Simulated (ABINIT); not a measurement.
# Al2Pd (Fm-3m) in ABINIT: single point with LDA

Aim: the single point of Al2Pd with LDA.

All numbers are computed with ABINIT 10.8.3 (patched build); they aren't measurements. Logs are shortened: lines on timing, memory, paths and dates and some standing lists are left out, and cuts for length are marked. The log counts tension as positive stress, the text compression.

## Step 1: The structure

The structure is cubic, space group Fm-3m (No. 225). Conventional cell: a = 5.899 Å, b = 5.899 Å, c = 5.899 Å, α = 90.00°, β = 90.00°, γ = 90.00°. Pd (site symmetry m-3m) has 8 Al at 2.55 Å as nearest neighbours. Al (site symmetry -43m) is surrounded by 4 Pd at 2.55 Å.

The cell comes from a database or a generator and needn't be the stable form of this composition.

## Step 2: Single point, LDA

Contents of run.abi:

```
pp_dirpath "./"
pseudos "Pd.upf, Al.upf"

acell 4.1712732025 4.1712732025 4.1712732025 Angstrom
rprim
     0.0000000000     0.7071067812     0.7071067812
     0.7071067812     0.0000000000     0.7071067812
     0.7071067812     0.7071067812     0.0000000000
ntypat 2
znucl 46 13
natom 3
typat 1 2 2
xcart
     0.0000000000     0.0000000000     0.0000000000
     8.3607216267     8.3607216267     8.3607216267
     2.7869072089     2.7869072089     2.7869072089

ecut 35.0

kptopt 1
ngkpt 6 6 6
nshiftk 1
shiftk 0.0 0.0 0.0

ixc 7

nband 16
occopt 3
tsmear 0.00183747

nstep 100
tolvrs 1.0e-10

iomode 3
prtwf 0
prteig 0
prtebands 0
enunit 1
prtden 1
prtvha 1
prtvclmb 1
prtpot 1
prtelf 1
```

Potentials or basis: PseudoDojo NC SR LDA v0.4.1 standard.

Run with:

```sh
mpirun --bind-to none -np 4 abinit run.abi > log 2>&1
```

run.abo:

```text
.Version 10.8.3 of ABINIT
 Symmetries : space group Fm -3 m (#225); Bravais cF (face-center cubic)
================================================================================
 Values of the parameters that define the memory need of the present run
     intxc =       0    ionmov =       0      iscf =       7    lmnmax =       6
     lnmax =       6     mgfft =      45  mpssoang =       3    mqgrid =    3001
     natom =       3  nloc_mem =       1    nspden =       1   nspinor =       1
    nsppol =       1      nsym =      48    n1xccc =    2501    ntypat =       2
    occopt =       3   xclevel =       1
       mpw =        3455          nfft =       91125          nkpt =          16
================================================================================
================================================================================

--------------------------------------------------------------------------------
------------- Echo of variables that govern the present computation ------------
--------------------------------------------------------------------------------
 -outvars: echo values of preprocessed input variables --------
            acell      7.8825639491E+00  7.8825639491E+00  7.8825639491E+00 Bohr
              amu      1.06420000E+02  2.69815390E+01
             ecut      3.50000000E+01 Hartree
           enunit           1
              ixc           7
         kptrlatt        6    0    0      0    6    0      0    0    6
          kptrlen      4.72953837E+01
            natom           3
            nband          16
            ngfft          45      45      45
             nkpt          16
            nstep         100
             nsym          48
           ntypat           2
           occopt           3
        prtebands           0
           prteig           0
           prtelf           1
           prtpot           1
         prtvclmb           1
           prtvha           1
            prtwf           0
            rprim      0.0000000000E+00  7.0710678120E-01  7.0710678120E-01
                       7.0710678120E-01  0.0000000000E+00  7.0710678120E-01
                       7.0710678120E-01  7.0710678120E-01  0.0000000000E+00
          spgroup         225
           tolvrs      1.00000000E-10
           tsmear      1.83747000E-03 Hartree
            typat      1  2  2
           xangst      0.0000000000E+00  0.0000000000E+00  0.0000000000E+00
                       4.4243033516E+00  4.4243033516E+00  4.4243033516E+00
                       1.4747677839E+00  1.4747677839E+00  1.4747677839E+00
            xcart      0.0000000000E+00  0.0000000000E+00  0.0000000000E+00
                       8.3607216324E+00  8.3607216324E+00  8.3607216324E+00
                       2.7869072108E+00  2.7869072108E+00  2.7869072108E+00
             xred      0.0000000000E+00  0.0000000000E+00  0.0000000000E+00
                       7.5000000000E-01  7.5000000000E-01  7.5000000000E-01
                       2.5000000000E-01  2.5000000000E-01  2.5000000000E-01
            znucl       46.00000   13.00000

[... 121 lines left out ...]
 ----iterations are completed or convergence reached----

 Mean square residual over all n,k,spin=   90.655E-09; max=  13.964E-06
 reduced coordinates (array xred) for    3 atoms
       0.000000000000      0.000000000000      0.000000000000
       0.750000000000      0.750000000000      0.750000000000
       0.250000000000      0.250000000000      0.250000000000
 rms dE/dt=  0.0000E+00; max dE/dt=  0.0000E+00; dE/dt below (all hartree)
    1       0.000000000000      0.000000000000      0.000000000000
    2       0.000000000000      0.000000000000      0.000000000000
    3       0.000000000000      0.000000000000      0.000000000000

 cartesian coordinates (angstrom) at end:
    1      0.00000000000000     0.00000000000000     0.00000000000000
    2      4.42430335158839     4.42430335158839     4.42430335158839
    3      1.47476778386280     1.47476778386279     1.47476778386280

 cartesian forces (hartree/bohr) at end:
    1     -0.00000000000000    -0.00000000000000    -0.00000000000000
    2     -0.00000000000000    -0.00000000000000    -0.00000000000000
    3     -0.00000000000000    -0.00000000000000    -0.00000000000000
 frms,max,avg= 0.0000000E+00 0.0000000E+00   0.000E+00  0.000E+00  0.000E+00 h/b

 cartesian forces (eV/Angstrom) at end:
    1     -0.00000000000000    -0.00000000000000    -0.00000000000000
    2     -0.00000000000000    -0.00000000000000    -0.00000000000000
    3     -0.00000000000000    -0.00000000000000    -0.00000000000000
 frms,max,avg= 0.0000000E+00 0.0000000E+00   0.000E+00  0.000E+00  0.000E+00 e/A
 length scales=  7.882563949063  7.882563949063  7.882563949063 bohr
              =  4.171273202500  4.171273202500  4.171273202500 angstroms
 Fermi (or HOMO) energy (eV) =   8.05885   Average Vxc (eV)= -10.74413
 Eigenvalues (   eV  ) for nkpt=  16  k points:
 kpt#   1, nband= 16, wtk=  0.00463, kpt=  0.0000  0.0000  0.0000 (reduced coord)
 -77.08387  -42.89908  -42.89908  -42.89908   -1.49208    3.23288    3.23288    3.23288
   4.35575    4.35575   11.11006   12.11520   12.11520   12.11520   12.62112   12.62112
 prteigrs : prtvol=0 or 1, do not print more k-points.

--- !EnergyTerms
iteration_state     : {dtset: 1, }
comment             : Components of total free energy in Hartree
kinetic             :  4.70224408470502E+01
hartree             :  4.68309960693447E+01
xc                  : -2.27600184331295E+01
Ewald energy        : -7.89789566714158E+01
psp_core            :  1.90053384901775E+00
local_psp           : -1.35582551330396E+02
non_local_psp       :  1.81033048181222E+00
internal            : -1.39757225187717E+02
'-kT*entropy'       : -5.72736446675104E-04
total_energy        : -1.39757797924163E+02
total_energy_eV     : -3.80300342020217E+03
band_energy         : -1.27782911967556E+01
...

 Cartesian components of stress tensor (hartree/bohr^3)
  sigma(1 1)=  1.58697842E-04  sigma(3 2)=  0.00000000E+00
  sigma(2 2)=  1.58697842E-04  sigma(3 1)=  0.00000000E+00
  sigma(3 3)=  1.58697842E-04  sigma(2 1)=  0.00000000E+00

-Cartesian components of stress tensor (GPa)         [Pressure= -4.6691E+00 GPa]
- sigma(1 1)=  4.66905172E+00  sigma(3 2)=  0.00000000E+00
- sigma(2 2)=  4.66905172E+00  sigma(3 1)=  0.00000000E+00
- sigma(3 3)=  4.66905172E+00  sigma(2 1)=  0.00000000E+00

== END DATASET(S) ==============================================================
================================================================================

 -outvars: echo values of variables after computation  --------
            acell      7.8825639491E+00  7.8825639491E+00  7.8825639491E+00 Bohr
           etotal     -1.3975779792E+02
            fcart     -0.0000000000E+00 -0.0000000000E+00 -0.0000000000E+00
                      -0.0000000000E+00 -0.0000000000E+00 -0.0000000000E+00
                      -0.0000000000E+00 -0.0000000000E+00 -0.0000000000E+00
            rprim      0.0000000000E+00  7.0710678120E-01  7.0710678120E-01
                       7.0710678120E-01  0.0000000000E+00  7.0710678120E-01
                       7.0710678120E-01  7.0710678120E-01  0.0000000000E+00
           strten      1.5869784229E-04  1.5869784229E-04  1.5869784229E-04
                       0.0000000000E+00  0.0000000000E+00  0.0000000000E+00
           xangst      0.0000000000E+00  0.0000000000E+00  0.0000000000E+00
                       4.4243033516E+00  4.4243033516E+00  4.4243033516E+00
                       1.4747677839E+00  1.4747677839E+00  1.4747677839E+00
             xred      0.0000000000E+00  0.0000000000E+00  0.0000000000E+00
                       7.5000000000E-01  7.5000000000E-01  7.5000000000E-01
                       2.5000000000E-01  2.5000000000E-01  2.5000000000E-01
 Calculation completed.
```

Run time: 11 s. Hardware: 4 MPI ranks of Intel Xeon 6975P-C (Granite Rapids), shared host; peak memory 0.28 GiB.

What came out:

```yaml
Free_energy: -3803.0034 eV
Band_gap_on_the_k_mesh: none (metal or under the smearing width)
Valence_electrons_inside_the_program's_atomic_spheres: Pd 15.30; Al 0.90
```

Levels at points of the mesh, in eV from the Fermi level:
```
           k point  band 10  band 11  band 12  band 13  band 14  band 15
(0.00, 0.00, 0.00)    -3.70     3.05     4.06     4.06     4.06     4.56
(0.50, 0.00, 0.00)    -3.55    -3.37     1.24     1.24     3.90     4.43
(0.50, 0.50, 0.00)    -3.33    -2.79    -1.40    -1.40     2.15     3.18
```

Caveat: the cutoff is too short for stress, so the log's stress isn't used.
